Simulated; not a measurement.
Program: an electronic-structure code.

The input (input.yaml):

```yaml
accuracy: low
crystal:
  lattice:
    - [0.0, 5.2149181451, 5.2149181451]
    - [5.2149181451, 0.0, 5.2149181451]
    - [5.2149181451, 5.2149181451, 0.0]
  atoms:
    - { symbol: Na, position: [0.81036361, 0.2350191, 0.251116] }
    - { symbol: Na, position: [0.24734312, 0.66768095, 0.27248115] }
    - { symbol: Na, position: [0.25973378, 0.75366375, 0.7368533] }
    - { symbol: Na, position: [0.72111349, 0.21244177, 0.81885442] }
    - { symbol: Na, position: [0.22180679, 0.25894682, 0.73845956] }
    - { symbol: Na, position: [0.77532798, 0.75250643, 0.2272312] }
    - { symbol: S, position: [0.23952714, 0.24036481, 0.25678226] }
    - { symbol: S, position: [0.76356861, 0.74023596, 0.74020504] }
    - { symbol: Cl, position: [0.00923845, 0.0092337, -0.01384766] }
    - { symbol: O, position: [0.19748243, 0.16947671, 0.13585631] }
    - { symbol: O, position: [0.52827192, 0.87396975, 0.75174583] }
    - { symbol: O, position: [0.1336783, 0.14312192, 0.50073004] }
    - { symbol: O, position: [0.84342435, 0.49225143, 0.80785667] }
    - { symbol: O, position: [0.48501564, 0.16939028, 0.20248099] }
    - { symbol: O, position: [0.81596574, 0.79317071, 0.88195798] }
    - { symbol: O, position: [0.14231943, 0.49697354, 0.19202372] }
    - { symbol: O, position: [0.89851576, 0.82113797, 0.49090838] }
    - { symbol: F, position: [0.46377513, 0.5171923, 0.48045823] }
basis:
  ecutwfc: 420.0
kpoints:
  mp_grid: { grid: [2, 2, 2] }
hamiltonian:
  xc: pbesol
scf:
  occupations: { method: fermi_dirac, width: 0.05 }
  lower_state_search: "off"
  max_iter: 61
md:
  timestep: 1
  n_steps: 25
  ensemble: nvt_langevin
  temperature: 650.0
  initial_velocities: maxwell_boltzmann
  seed: 363978
  friction: 0.02
  masses: [{ species: Na, mass: 0.0 }]
```

Run as:

```bash
$ dft run input.yaml --threads 1 --pin off --max-ram 3072MiB --backend cpu --events-out ev --progress --plain --runs-dir out
```

Question: What happens when this is run?

Answer: The program refused the input.

```
Error: invalid value for `md.masses[].mass`: must be finite and > 0; got 0 u
```

Cost: the PBEsol dynamics run behind this (18 atoms in its input) lasted 0.03 s of wall time on one thread of Arm Neoverse V1. The host was shared with other jobs. The program was a development build.
